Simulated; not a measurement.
# B2O: from the listed structure to its properties, part 3 of 4

Aim: for B2O, relax cell and atoms and compute bands, density of states and charges.

DFT PBE+D3(BJ), scalar-relativistic, plane waves, PAW. Earlier steps stand in the parts before.

## 4. Full relaxation

Input file input.yaml:

```yaml
crystal:
  lattice:
    - [2.5441024192, 0.0, 0.0]
    - [-1.2720512096, 2.2032573248, 0.0]
    - [0.0, 0.0, 9.5912374046]
  atoms:
    - { symbol: B, position: [0.0, 0.0, 0.4090752927] }
    - { symbol: B, position: [0.0, 0.0, 0.5909247073] }
    - { symbol: B, position: [0.6666666667, 0.3333333333, 0.0296473846] }
    - { symbol: B, position: [0.3333333333, 0.6666666667, 0.9703526154] }
    - { symbol: O, position: [0.6666666667, 0.3333333333, 0.3512087741] }
    - { symbol: O, position: [0.3333333333, 0.6666666667, 0.6487912259] }
basis:
  ecutwfc: 420
kpoints:
  mp_grid: { grid: [18, 18, 4] }
hamiltonian:
  xc: pbe
  dispersion: d3bj
scf:
  occupations: { method: gaussian, width: 0.1 }
output:
  forces: true
  stress: true
  eigenvalues: true
  write_density: true
  write_potential: true
  elf: true
  volumetric_format: npy
relax:
  adjacent_minimum: "off"
  f_tol: 0.005
  max_steps: 80
  cell: { stress_tol: 0.05 }
```

Started as:

```
> dft run input.yaml --threads 1 --pin off --max-ram 2560MiB --backend cpu --events-out ev --progress --plain --runs-dir out
```

The program printed:

```text
Warning: RAYON_NUM_THREADS=1 ignored (pool sized by the plan → 1); use --threads N
Engine: dft, aarch64-unknown-linux-gnu
Pseudopotentials: kind: paw
Pseudopotential: B, paw, valence charge 3, recommended cutoff 420 eV (normal), B.paw
Pseudopotential: O, paw, valence charge 6, recommended cutoff 420 eV (normal), O.paw
Functional definition: PBE
  parameter kappa = 0.804
  parameter beta = 0.06672455060314922
  exchange = pbe_x(kappa = kappa, mu = beta*pi^2/3)
  correlation = pbe_c(beta = beta)
Crystal: 6 atoms, lattice volume = 53.762 Å³
Basis set: ecut = 420 eV, 1095 PW (Γ), exchange–correlation on 36×36×144 points (8 copies of the dense FFT grid, shifted against one another)
Bands: 18, of which v1, the nominal top of the filled ones, is band 12 counted from 1 (11 counted from 0)
Symmetry: 12 space group operations
Space group: P-3m1 (ITA 164), of the structure as read, at distance tolerance 3.8e-5 Å
k-points: 138 of 1296
Non-local potential: B, projectors of the file, l = 0: 2, l = 1: 2, l = 2: 1
Non-local potential: O, projectors of the file, l = 0: 2, l = 1: 2, l = 2: 1
PAW form: soft (Blöchl's): semilocal exchange-correlation on the pseudo side does not see the compensation charge
PAW one-centre angular grid: B, 110 points (default); XC on 64 Gauss nodes
PAW one-centre angular grid: O, 110 points (default); XC on 64 Gauss nodes
Initial density: superposition of atomic densities (neutral atoms: chi_scale 0, normalization atom), corrected by the library's trained network
Initial wavefunctions: pseudopotential atomic-orbital guess
Functional: x = pbe(κ = 0.804, μ = 0.2195149727645171), c = pbe(β = 0.06672455060314922)
SCF iter   1: F=—  HF=-1757.174052 eV  |F-HF|=—  |Δ(HF+E_count)|=         —  Δρ=9.32e-3  dr2=4.23e-2  ethr=1.77e-3  ⟨swp⟩=6.2  Hψ=13139  notcnv=0  defer=2
preconditioner: auto → LDOS  [metal: Δε(μ)=0.068 eV  Ē_g=14.661 eV  σ=0.100 eV  W_gap=0.36  n_scr=6 (ndim 8)  ℏωp=24.8 eV  f_vac=0.020  D(μ)=1.16/eV (n_scr^D=6)  β→1.0]
SCF iter   2: F=—  HF=-1757.170176 eV  |F-HF|=—  |Δ(HF+E_count)|=   3.88e-3  Δρ=7.84e-3  dr2=2.45e-2  ethr=1.76e-4  ⟨swp⟩=2.0  Hψ=5492  notcnv=0  defer=221
SCF iter   3: F=—  HF=-1757.166573 eV  |F-HF|=—  |Δ(HF+E_count)|=   3.60e-3  Δρ=5.17e-3  dr2=1.24e-2  ethr=1.02e-4  ⟨swp⟩=2.0  Hψ=5317  notcnv=0  defer=112
SCF iter   4: F=—  HF=-1757.163480 eV  |F-HF|=—  |Δ(HF+E_count)|=   3.09e-3  Δρ=1.66e-3  dr2=1.05e-3  ethr=5.15e-5  ⟨swp⟩=2.0  Hψ=3275  notcnv=0  defer=103
SCF iter   5: F=—  HF=-1757.163221 eV  |F-HF|=—  |Δ(HF+E_count)|=   2.59e-4  Δρ=2.99e-4  dr2=3.92e-5  ethr=4.39e-6  ⟨swp⟩=2.0  Hψ=3586  notcnv=0  defer=97
SCF iter   6: F=—  HF=-1757.163245 eV  |F-HF|=—  |Δ(HF+E_count)|=   2.34e-5  Δρ=3.19e-5  dr2=4.42e-7  ethr=1.63e-7  ⟨swp⟩=2.0  Hψ=3699  notcnv=0  defer=97
SCF iter   7: F=-1757.163245 eV  HF=-1757.163245 eV  |F-HF|=4.00e-9  |Δ(HF+E_count)|=   2.91e-7  Δρ=4.02e-6  dr2=4.63e-9  ethr=4.17e-10  ⟨swp⟩=13.9  Hψ=18868  notcnv=0
SCF 1 converged in 7 iterations: F = -1757.163245 eV  dr2 = 4.63e-9
relax step   1: F+E_penalty+E_count = -1757.16324490 eV  Δ(F+E_penalty+E_count) = +0.000e0 eV  max|allowed force component| = 1.186e-2 eV/Å  Δτ_max = 0.0000 Å  P = +0.241 GPa  Ω = 53.762 Å³  (7 SCF iters, dr2 threshold 1.00e-7 eV, accepted)
Crystal: 6 atoms, lattice volume = 54.062 Å³
Initial density: handed on by an earlier stage of this run
Initial wavefunctions: those handed on with the density
iter 1 solved again at ethr=5.04e-6 eV; its pass at ethr=3.10e-3 eV (dr2=1.21e-3 eV) is discarded
SCF iter   1: F=—  HF=-1757.162475 eV  |F-HF|=—  |Δ(HF+E_count)|=         —  Δρ=1.74e-3  dr2=1.22e-3  ethr=5.04e-6  ⟨swp⟩=2.5  Hψ=15593  notcnv=0
preconditioner: auto → LDOS  [metal: Δε(μ)=0.058 eV  Ē_g=14.593 eV  σ=0.100 eV  W_gap=0.31  n_scr=6 (ndim 8)  ℏωp=24.7 eV  f_vac=0.041  D(μ)=1.12/eV (n_scr^D=4)  β→1.0]
SCF iter   2: F=—  HF=-1757.162506 eV  |F-HF|=—  |Δ(HF+E_count)|=   3.12e-5  Δρ=1.51e-3  dr2=1.23e-3  ethr=5.04e-6  ⟨swp⟩=2.0  Hψ=3789  notcnv=0
SCF iter   3: F=—  HF=-1757.162229 eV  |F-HF|=—  |Δ(HF+E_count)|=   2.78e-4  Δρ=5.56e-4  dr2=1.56e-4  ethr=5.04e-6  ⟨swp⟩=2.0  Hψ=3656  notcnv=0
SCF iter   4: F=—  HF=-1757.162228 eV  |F-HF|=—  |Δ(HF+E_count)|=   1.03e-6  Δρ=1.18e-4  dr2=8.27e-6  ethr=6.51e-7  ⟨swp⟩=2.0  Hψ=3469  notcnv=0
SCF iter   5: F=—  HF=-1757.162227 eV  |F-HF|=—  |Δ(HF+E_count)|=   6.77e-7  Δρ=2.16e-5  dr2=2.42e-7  ethr=3.44e-8  ⟨swp⟩=2.0  Hψ=3569  notcnv=0
SCF iter   6: F=-1757.162227 eV  HF=-1757.162227 eV  |F-HF|=1.25e-8  |Δ(HF+E_count)|=   3.14e-8  Δρ=5.75e-6  dr2=9.73e-9  ethr=8.39e-10  ⟨swp⟩=9.6  Hψ=17383  notcnv=0
SCF 2 converged in 6 iterations: F = -1757.162227 eV  dr2 = 9.73e-9
relax step   2: F+E_penalty+E_count = -1757.16222693 eV  Δ(F+E_penalty+E_count) = +1.018e-3 eV  max|allowed force component| = 1.657e-2 eV/Å  Δτ_max = 0.0081 Å  P = +0.078 GPa  Ω = 54.062 Å³  energy of the carried Pulay correction = -1.234e-3 eV  (6 SCF iters, dr2 threshold 2.01e-7 eV, accepted)
Crystal: 6 atoms, lattice volume = 54.063 Å³
iter 1 solved again at ethr=1.15e-8 eV; its pass at ethr=3.10e-3 eV (dr2=2.76e-6 eV) is discarded
SCF iter   1: F=—  HF=-1757.162203 eV  |F-HF|=—  |Δ(HF+E_count)|=         —  Δρ=1.25e-4  dr2=2.88e-6  ethr=1.15e-8  ⟨swp⟩=1.3  Hψ=13662  notcnv=0
preconditioner: auto → LDOS  [metal: Δε(μ)=0.053 eV  Ē_g=14.583 eV  σ=0.100 eV  W_gap=0.28  n_scr=6 (ndim 8)  ℏωp=24.7 eV  f_vac=0.038  D(μ)=1.11/eV (n_scr^D=4)  β→1.0]
SCF iter   2: F=—  HF=-1757.162237 eV  |F-HF|=—  |Δ(HF+E_count)|=   3.41e-5  Δρ=1.25e-4  dr2=6.21e-6  ethr=1.15e-8  ⟨swp⟩=2.0  Hψ=4030  notcnv=0
SCF iter   3: F=—  HF=-1757.162236 eV  |F-HF|=—  |Δ(HF+E_count)|=   1.53e-6  Δρ=3.62e-5  dr2=8.05e-7  ethr=1.15e-8  ⟨swp⟩=2.0  Hψ=3999  notcnv=0
SCF iter   4: F=-1757.162235 eV  HF=-1757.162235 eV  |F-HF|=1.22e-8  |Δ(HF+E_count)|=   2.18e-7  Δρ=6.12e-6  dr2=1.51e-8  ethr=7.55e-11  ⟨swp⟩=6.8  Hψ=15155  notcnv=0
SCF 3 converged in 4 iterations: F = -1757.162235 eV  dr2 = 1.51e-8
relax step   3: F+E_penalty+E_count = -1757.16223543 eV  Δ(F+E_penalty+E_count) = -8.498e-6 eV  max|allowed force component| = 3.365e-3 eV/Å  Δτ_max = 0.0006 Å  P = +0.035 GPa  Ω = 54.063 Å³  energy of the carried Pulay correction = -1.238e-3 eV  (4 SCF iters, dr2 threshold 1.81e-8 eV, accepted)
Crystal: 6 atoms, lattice volume = 54.066 Å³
iter 1 solved again at ethr=2.89e-9 eV; its pass at ethr=3.10e-3 eV (dr2=6.93e-7 eV) is discarded
SCF iter   1: F=—  HF=-1757.162193 eV  |F-HF|=—  |Δ(HF+E_count)|=         —  Δρ=5.10e-5  dr2=7.09e-7  ethr=2.89e-9  ⟨swp⟩=2.2  Hψ=14915  notcnv=0
preconditioner: auto → LDOS  [metal: Δε(μ)=0.053 eV  Ē_g=14.581 eV  σ=0.100 eV  W_gap=0.28  n_scr=6 (ndim 8)  ℏωp=24.7 eV  f_vac=0.038  D(μ)=1.11/eV (n_scr^D=4)  β→1.0]
SCF iter   2: F=—  HF=-1757.162226 eV  |F-HF|=—  |Δ(HF+E_count)|=   3.31e-5  Δρ=6.58e-5  dr2=1.80e-6  ethr=2.89e-9  ⟨swp⟩=2.0  Hψ=4105  notcnv=0
SCF iter   3: F=—  HF=-1757.162225 eV  |F-HF|=—  |Δ(HF+E_count)|=   4.63e-7  Δρ=1.40e-5  dr2=1.26e-7  ethr=2.89e-9  ⟨swp⟩=2.0  Hψ=3996  notcnv=0
SCF iter   4: F=-1757.162225 eV  HF=-1757.162225 eV  |F-HF|=9.77e-10  |Δ(HF+E_count)|=   3.09e-8  Δρ=2.15e-6  dr2=2.00e-9  ethr=2.61e-11  ⟨swp⟩=6.3  Hψ=14601  notcnv=0
SCF 4 converged in 4 iterations: F = -1757.162225 eV  dr2 = 2.00e-9
relax step   4: F+E_penalty+E_count = -1757.16222533 eV  Δ(F+E_penalty+E_count) = +1.010e-5 eV  max|allowed force component| = 7.054e-4 eV/Å  Δτ_max = 0.0002 Å  P = +0.005 GPa  Ω = 54.066 Å³  energy of the carried Pulay correction = -1.250e-3 eV  (4 SCF iters, dr2 threshold 6.27e-9 eV, accepted)
Initial wavefunctions: pseudopotential atomic-orbital guess (no wavefunctions were taken with the density)
iter 1 solved again at ethr=2.61e-8 eV; its pass at ethr=3.10e-3 eV (dr2=6.26e-6 eV) is discarded
SCF iter   1: F=—  HF=-1757.163392 eV  |F-HF|=—  |Δ(HF+E_count)|=         —  Δρ=1.16e-4  dr2=3.10e-7  ethr=2.61e-8  ⟨swp⟩=3.2  Hψ=20359  notcnv=0
SCF iter   2: F=—  HF=-1757.163549 eV  |F-HF|=—  |Δ(HF+E_count)|=   1.57e-4  Δρ=2.25e-5  dr2=1.84e-7  ethr=1.29e-9  ⟨swp⟩=2.0  Hψ=4134  notcnv=0
SCF iter   3: F=—  HF=-1757.163549 eV  |F-HF|=—  |Δ(HF+E_count)|=   1.01e-7  Δρ=2.00e-5  dr2=1.84e-7  ethr=7.67e-10  ⟨swp⟩=2.0  Hψ=4004  notcnv=0
SCF iter   4: F=—  HF=-1757.163549 eV  |F-HF|=—  |Δ(HF+E_count)|=   4.73e-8  Δρ=7.84e-6  dr2=2.40e-8  ethr=7.66e-10  ⟨swp⟩=2.6  Hψ=3605  notcnv=0
SCF iter   5: F=—  HF=-1757.163549 eV  |F-HF|=—  |Δ(HF+E_count)|=   5.28e-9  Δρ=1.60e-6  dr2=1.15e-9  ethr=1.00e-10  ⟨swp⟩=2.1  Hψ=3544  notcnv=0
SCF iter   6: F=-1757.163549 eV  HF=-1757.163549 eV  |F-HF|=1.14e-12  |Δ(HF+E_count)|=  6.13e-10  Δρ=1.43e-7  dr2=1.10e-11  ethr=1.00e-12  ⟨swp⟩=5.1  Hψ=12775  notcnv=0
SCF 5 converged in 6 iterations: F = -1757.163549 eV  dr2 = 1.10e-11
relax step   5: F+E_penalty+E_count = -1757.16354914 eV  Δ(F+E_penalty+E_count) = -1.324e-3 eV  max|allowed force component| = 9.168e-4 eV/Å  Δτ_max = 0.0000 Å  P = +0.046 GPa  Ω = 54.066 Å³  stress off target by 1.14e-1 GPa  SCF on the basis re-selected at this cell (its energy is not comparable with the rows above)  (6 SCF iters)
basis re-selected at this cell: Δ(F+E_penalty+E_count) = -1.324e-3 eV, ΔP = +0.041 GPa vs the last step (what re-selecting the basis moved, of the pressure what is left beyond the Pulay correction that the steps carried, after the strain that the cell walked since its last selection, with what the two solves' SCF thresholds leave and, on support functions, any second-order correction that the steps lacked; it is no measure of the basis error at this ecutwfc). This SCF's stress stands 1.14e-1 GPa from its target on what of the cell is left free (relax.cell.stress_tol is 5.00e-2 GPa) and its largest allowed force component is 9.17e-4 eV/Å (relax.f_tol is 5.00e-3 eV/Å): not within both, so this SCF does not close the relaxation
Crystal: 6 atoms, lattice volume = 54.207 Å³
iter 1 solved again at ethr=1.11e-6 eV; its pass at ethr=3.10e-3 eV (dr2=2.67e-4 eV) is discarded
SCF iter   1: F=—  HF=-1757.163008 eV  |F-HF|=—  |Δ(HF+E_count)|=         —  Δρ=8.15e-4  dr2=2.73e-4  ethr=1.11e-6  ⟨swp⟩=2.4  Hψ=15235  notcnv=0
preconditioner: auto → LDOS  [metal: Δε(μ)=0.057 eV  Ē_g=14.582 eV  σ=0.100 eV  W_gap=0.29  n_scr=6 (ndim 8)  ℏωp=24.7 eV  f_vac=0.042  D(μ)=1.11/eV (n_scr^D=4)  β→1.0]
SCF iter   2: F=—  HF=-1757.163026 eV  |F-HF|=—  |Δ(HF+E_count)|=   1.74e-5  Δρ=7.38e-4  dr2=3.02e-4  ethr=1.11e-6  ⟨swp⟩=2.0  Hψ=3804  notcnv=0
SCF iter   3: F=—  HF=-1757.162952 eV  |F-HF|=—  |Δ(HF+E_count)|=   7.33e-5  Δρ=2.28e-4  dr2=2.57e-5  ethr=1.11e-6  ⟨swp⟩=2.0  Hψ=3658  notcnv=0
SCF iter   4: F=—  HF=-1757.162982 eV  |F-HF|=—  |Δ(HF+E_count)|=   2.97e-5  Δρ=4.19e-5  dr2=1.16e-6  ethr=1.07e-7  ⟨swp⟩=2.0  Hψ=3527  notcnv=0
SCF iter   5: F=—  HF=-1757.162982 eV  |F-HF|=—  |Δ(HF+E_count)|=   2.10e-8  Δρ=9.78e-6  dr2=5.54e-8  ethr=4.82e-9  ⟨swp⟩=2.1  Hψ=3560  notcnv=0
SCF iter   6: F=-1757.162982 eV  HF=-1757.162982 eV  |F-HF|=4.38e-9  |Δ(HF+E_count)|=   4.55e-9  Δρ=3.02e-6  dr2=2.10e-9  ethr=1.36e-10  ⟨swp⟩=8.3  Hψ=14198  notcnv=0
SCF 6 converged in 6 iterations: F = -1757.162982 eV  dr2 = 2.10e-9
relax step   6: F+E_penalty+E_count = -1757.16298202 eV  Δ(F+E_penalty+E_count) = +5.671e-4 eV  max|allowed force component| = 1.462e-3 eV/Å  Δτ_max = 0.0035 Å  P = +0.013 GPa  Ω = 54.207 Å³  energy of the carried Pulay correction = -6.262e-4 eV  (6 SCF iters, dr2 threshold 3.25e-8 eV, accepted)
iter 1 solved again at ethr=2.57e-8 eV; its pass at ethr=3.10e-3 eV (dr2=6.17e-6 eV) is discarded
SCF iter   1: F=—  HF=-1757.163553 eV  |F-HF|=—  |Δ(HF+E_count)|=         —  Δρ=6.57e-5  dr2=9.29e-8  ethr=2.57e-8  ⟨swp⟩=3.2  Hψ=20315  notcnv=0
preconditioner: auto → LDOS  [metal: Δε(μ)=0.054 eV  Ē_g=14.578 eV  σ=0.100 eV  W_gap=0.28  n_scr=6 (ndim 8)  ℏωp=24.7 eV  f_vac=0.039  D(μ)=1.11/eV (n_scr^D=4)  β→1.0]
SCF iter   2: F=—  HF=-1757.163630 eV  |F-HF|=—  |Δ(HF+E_count)|=   7.72e-5  Δρ=1.22e-5  dr2=5.27e-8  ethr=3.87e-10  ⟨swp⟩=2.1  Hψ=4146  notcnv=0
SCF iter   3: F=—  HF=-1757.163630 eV  |F-HF|=—  |Δ(HF+E_count)|=   3.25e-8  Δρ=1.07e-5  dr2=5.08e-8  ethr=2.20e-10  ⟨swp⟩=2.0  Hψ=4006  notcnv=0
SCF iter   4: F=—  HF=-1757.163630 eV  |F-HF|=—  |Δ(HF+E_count)|=   1.67e-8  Δρ=4.13e-6  dr2=6.25e-9  ethr=2.12e-10  ⟨swp⟩=2.5  Hψ=3466  notcnv=0
SCF iter   5: F=—  HF=-1757.163630 eV  |F-HF|=—  |Δ(HF+E_count)|=   2.15e-9  Δρ=8.84e-7  dr2=2.98e-10  ethr=2.60e-11  ⟨swp⟩=2.1  Hψ=3591  notcnv=0
SCF iter   6: F=-1757.163630 eV  HF=-1757.163630 eV  |F-HF|=2.05e-12  |Δ(HF+E_count)|=  1.70e-10  Δρ=9.67e-8  dr2=3.12e-12  ethr=1.00e-12  ⟨swp⟩=4.6  Hψ=11987  notcnv=0
SCF 7 converged in 6 iterations: F = -1757.163630 eV  dr2 = 3.12e-12
relax step   7: F+E_penalty+E_count = -1757.16363021 eV  Δ(F+E_penalty+E_count) = -6.482e-4 eV  max|allowed force component| = 1.451e-3 eV/Å  Δτ_max = 0.0000 Å  P = +0.022 GPa  Ω = 54.207 Å³  stress off target by 4.78e-2 GPa  SCF on the basis re-selected at this cell (its energy is not comparable with the rows above)  (6 SCF iters)
basis re-selected at this cell: Δ(F+E_penalty+E_count) = -6.482e-4 eV, ΔP = +0.009 GPa vs the last step (what re-selecting the basis moved, of the pressure what is left beyond the Pulay correction that the steps carried, after the strain that the cell walked since its last selection, with what the two solves' SCF thresholds leave and, on support functions, any second-order correction that the steps lacked; it is no measure of the basis error at this ecutwfc). This SCF's stress stands 4.78e-2 GPa from its target on what of the cell is left free (relax.cell.stress_tol is 5.00e-2 GPa) and its largest allowed force component is 1.45e-3 eV/Å (relax.f_tol is 5.00e-3 eV/Å): within both
SCF converged after 6 iterations
Free energy (F): -1757.163630 eV
Harris-Foulkes:  -1757.163630 eV  (|F-HF|=2.05e-12)
Internal energy: -1757.158093 eV  (E = F + TS)
E sigma→0 (E₀):  -1757.160862 eV
Entropy (-TS):   -0.005537 eV (-0.923 meV/atom)
Fermi energy:    7.010672 eV
--- Per-component energies (eV) ---
  E_band       = -61.931162
  E_kinetic    = 542.120411
  E_local      = -1546.213415  (includes V_loc(G=0)·N_el)
  E_nonlocal   = 145.946925
  E_hartree    = 608.096737
  E_xc         = -273.192484
  E_vxc        = -337.009842  (∫ρ·V_xc dr)
  E_paw        = -631.261960  (= ΣΔE_a)
  E_vpaw       = -82.973622  (= ΣTr[D̂ρ^β])
  E_aug_tail   = 0.004949  (compensation charges beyond the density's cutoff)
  E_ewald      = -601.860864
  E_disp       = -0.798391  (pairwise vdW)
  E_smearing   = -0.005537  (= −TS)
  E_closure    = -0.000000  (closes the sum)
  Σ components = -1757.163630   (vs F -1757.163630, Δ=0.00e0)
--- Forces (eV/Å), atoms counted from 1 ---
  atom   1  B     -0.00000000     0.00000000    -0.00034421
  atom   2  B     -0.00000000    -0.00000000     0.00034421
  atom   3  B     -0.00000000    -0.00000000     0.00145072
  atom   4  B      0.00000000     0.00000000    -0.00145072
  atom   5  O     -0.00000000     0.00000000    -0.00025997
  atom   6  O      0.00000000    -0.00000000     0.00025997
  max |Σ_I F_I| component: 7.86e-17 eV/Å
--- Stress (GPa, compression-positive) ---
        0.009413      -0.000000       0.000000
       -0.000000       0.009413      -0.000000
        0.000000       0.000000       0.047816
  P = ⅓ Tr σ = 0.0222 GPa (0.222 kbar)
--- Band table (eV; the first three rows and the last of 138) ---
  k-point 0: bands = ["-17.3662", "-16.8335", "-5.9273", "-4.2221", "-0.0469", "1.1320", "1.1320", "1.2295", "1.2295", "2.5440", "4.8026", "10.4917", "10.7031", "10.7031", "11.2761", "12.2153", "13.0023", "13.0023"]
  k-point 1: bands = ["-17.3662", "-16.8335", "-5.9219", "-4.2387", "0.0452", "1.1322", "1.1322", "1.2297", "1.2297", "2.3314", "4.9963", "10.2592", "10.7032", "10.7032", "11.5148", "12.1228", "13.0025", "13.0025"]
  k-point 2: bands = ["-17.3662", "-16.8336", "-5.9164", "-4.2557", "0.1477", "1.1326", "1.1326", "1.2303", "1.2303", "2.1267", "5.1732", "10.0754", "10.7034", "10.7034", "11.8107", "11.9214", "13.0027", "13.0027"]
  k-point 137: bands = ["-14.7081", "-14.7081", "-4.4841", "-3.8429", "-3.8429", "-3.7760", "1.0652", "1.0652", "1.2440", "1.2440", "1.5542", "3.0499", "9.7580", "9.7580", "11.5727", "11.5727", "14.9844", "16.4045"]
--- Relaxed structure (5 steps of the walk, 5 accepted, 2 SCFs on fresh bases) ---
  F+E_penalty+E_count = -1757.16363021 eV   max|allowed force component| = 1.451e-3 eV/Å   (the final SCF, on the basis selected at the relaxed cell)
  cell:  # Å, volume = 54.2071 Å³
    - [2.5453543051493788, -4.846709906472137e-33, 2.5378808902879573e-18]
    - [-1.2726771525746894, 2.20434148989145, -1.2689404451439823e-18]
    - [9.567782310948228e-18, -1.6314322894524648e-32, 9.661150944041319]
  atoms:
    - { symbol: B, position: [3.2609648903419913e-19, 1.1441370359148899e-32, 0.40975001719178206] }
    - { symbol: B, position: [-3.2609648903420317e-19, -1.0819767894814836e-32, 0.5902499828082177] }
    - { symbol: B, position: [0.6666666666666666, 0.3333333333333333, 0.029419715312860938] }
    - { symbol: B, position: [0.3333333333333333, 0.6666666666666666, 0.9705802846871386] }
    - { symbol: O, position: [0.6666666666666666, 0.3333333333333333, 0.352331906091316] }
    - { symbol: O, position: [0.3333333333333333, 0.6666666666666666, 0.6476680939086839] }
```

Run time: 63 s. Hardware: 1 thread of Arm Neoverse V1, shared host; peak memory 0.4 GiB.

Relaxation path:

```
step  E - E(step 1) (eV/cell)  largest force component (eV/Å)  pressure (GPa)  volume (Å³)
   1                   0.0000                          0.0119            0.24        53.76
   2                   0.0010                          0.0166            0.08        54.06
   3                   0.0010                          0.0034            0.04        54.06
   4                   0.0010                          0.0007            0.01        54.07
   5                  -0.0003                          0.0009            0.05        54.07
   6                   0.0003                          0.0015            0.01        54.21
   7                  -0.0004                          0.0015            0.02        54.21
```

Step 1 is the start. Steps 5, 7 each repeat the geometry before them on a plane-wave basis chosen anew, so the energy can jump there without any move.

|  | before | after | change |
| --- | --- | --- | --- |
| a (Å) | 2.544 | 2.545 | 0.0 % |
| b (Å) | 2.544 | 2.545 | 0.0 % |
| c (Å) | 9.591 | 9.661 | +0.7 % |
| volume (Å³/atom) | 8.96 | 9.03 | +0.8 % |
| shortest distance (Å) | 1.570 | 1.571 | 0.0 % |
| space group (0.01 Å) | P-3m1 | P-3m1 | same |

The run keeps the 12 symmetry operations of the start, so it could not have lowered the symmetry.

Density in a lattice plane of the grid's cell (edges 2.55 and 9.66 Å, at 0.333 of the third edge), which holds B and O.

Ten even steps from '0' (0.02 e/Å³) to '9' (7.24 e/Å³):
```
000000
000000
000000
000000
000000
000000
011000
010000
000000
000000
000000
000242
001595
000241
000000
000000
000000
000000
000000
000101
```
Columns run along the first of these edges and rows up along the second, over one cell in 6 and 20 even steps from the bottom left corner. Atoms in the plane (fractional): B at (0.67, 0.03), O at (0.67, 0.35).

ELF in the same plane.

Ten even steps from ' ' (0.01) to '@' (0.88):
```
%%**%%##++##
**++**++==++
::::::......
            
..::..      
++##++..    
##@@##..  ..
**%%**..  ..
--==--..  ..
++##==..  ..
--==----==--
**::**%%%%%%
##::##%%--%%
++  ++@@@@@@
..  ..**%%**
            
::..::------
**--****==**
%%**%%==  ==
@@##@@**  **
```
Columns run along the first of these edges and rows up along the second, over one cell in 6 and 20 even steps from the bottom left corner. Atoms in the plane (fractional): B at (0.67, 0.03), O at (0.67, 0.35).

Both are smooth fields of the valence electrons: close to the nuclei they are not physical.

Outside the cores ELF peaks at 0.99 on the B–B line, 0.8 Å from B; 0.90 beside O, off the lines to its neighbours, 0.7 Å from O; 0.87 on the B–O line, 0.8 Å from B.

[end of part 3 of 4]
